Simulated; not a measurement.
# O on InAs (100), part 3 of 3

This session takes InAs and sets out to compare the adsorption sites of O.

DFT PBEsol, scalar-relativistic, plane waves, PAW. Earlier steps stand in the parts before.

## Step 4: Variant: xc_grid 4, lower_state_search standard, scf.algorithm density_mixing

The COD entry's cell or inner coordinates are ideal or old and differ from later refinements, so a difference from it is no clean test against experiment.

Input file input.yaml:

```yaml
crystal:
  lattice:
    - [4.3044884345, 0.0, 0.0]
    - [0.0, 4.3044884345, 0.0]
    - [0.0, 0.0, 26.609332404]
  atoms:
    - { symbol: As, position: [0.0, 0.5, 0.3194368002] }
    - { symbol: In, position: [0.5, 0.5, 0.3766297601] }
    - { symbol: As, position: [0.5, 0.0, 0.43382272] }
    - { symbol: In, position: [0.0, 0.0, 0.4912693041] }
    - { symbol: As, position: [0.0, 0.5, 0.5452783207] }
    - { symbol: In, position: [0.5, 0.5, 0.6028858964] }
    - { symbol: O, position: [0.5, 1.0, 0.6125199514] }
basis:
  ecutwfc: 420
  xc_grid: 4
kpoints:
  mp_grid: { grid: [7, 7, 1] }
hamiltonian:
  xc: pbesol
scf:
  occupations: { method: gaussian, width: 0.1 }
  lower_state_search: standard
  algorithm: density_mixing
output:
  forces: true
  eigenvalues: true
efield:
  axis: 3
  dipole_correction: true
  ramp_width: 0.04
```

The run is started by

```bash
dft run input.yaml --threads 2 --pin off --max-ram 5120MiB --backend cpu --events-out ev --progress --plain --runs-dir out
```

The program printed, shortened:

```text
Warning: RAYON_NUM_THREADS=2 ignored (pool sized by the plan → 2); use --threads N
[...]
Pseudopotentials: kind: paw
Pseudopotential: As, paw, valence charge 15, recommended cutoff 420 eV (normal), As.paw
Pseudopotential: In, paw, valence charge 13, recommended cutoff 420 eV (normal), In.paw
Pseudopotential: O, paw, valence charge 6, recommended cutoff 420 eV (normal), O.paw
Functional definition: PBEsol
[...]
Crystal: 7 atoms, lattice volume = 493.034 Å³
[...]
--- Forces (eV/Å), atoms counted from 1 ---
  atom   1  As     0.00000000     0.00000000     0.21392938
  atom   2  In     0.00000000     0.00000000    -0.29152404
  atom   3  As     0.00000000     0.00000000     0.08151394
  atom   4  In     0.00000000     0.00000000    -0.00688134
  atom   5  As     0.00000000     0.00000000    -0.01766670
  atom   6  In     0.00000000     0.00000000     0.01598502
  atom   7  O      0.00000000     0.00000000     0.00465512
[...]
--- Band table (eV; the first three rows and the last of 16) ---
[...]
```

Wall time 22 s (2 threads of Intel Xeon Platinum 8488C (Sapphire Rapids), shared host); peak memory 1.1 GiB.

| run | ending | energy change | gap (eV) | force (eV/Å) | cycles | time |
| --- | --- | --- | --- | --- | --- | --- |
| step 3 | converged | 0 | 0.00 | 0.29 | - | 3.2 min |
| variant | converged | 0.0 meV/atom | 0.00 | 0.29 | 9 | 22 s |

Changing the numerical grids, search for lower states and solver hardly moves the energy: 0.0 meV/atom.

## Step 5: Adsorption of O: the sites compared

E_ads = E(slab + O) − E(slab) − E(free O), negative where bound. The free O was computed alone in a box, spin-polarised where it has unpaired electrons: -554.891 eV. Places are fractions of a and b; there is one adsorbate per 18.5 Å². Heights count from the highest slab atom, and bonded means within 1.25 times the sum of covalent radii.

```tsv
start	ends at	E_ads (eV)	height (Å)	shortest contact (Å)	Δφ, top (eV)	Δ dipole (e·Å)
top (In) at (0.50, 0.50)	(0.50, 0.50), 1 bonded	-3.35	1.89	O–In 1.89	+4.58	-0.463
bridge (In-In) at (0.50, 0.00)	(0.50, 0.00), 2 bonded	-4.75	0.26	O–In 2.17	+1.22	-0.126
```

## Step 6: Results

This closing draws on all 3 parts.

| quantity | value |
| --- | --- |
| O: lowest end | E_ads -4.75 eV, from the bridge (In-In) start, 2 bonded, 0.26 Å high |

In words: The strongest binding of O is 4.75 eV, a strong chemical bond when counted from the free atom, not from the element's molecule or solid; the ends span 1.40 eV. It raises the work function by 1.22 eV, as a dipole layer with its negative end outwards does. The slab runs have no spin polarisation, while the free adsorbate has its spin; a moment that survived on the surface would lower E_ads. A start on a symmetric site keeps its symmetry, so an end may be a saddle point and not a minimum.
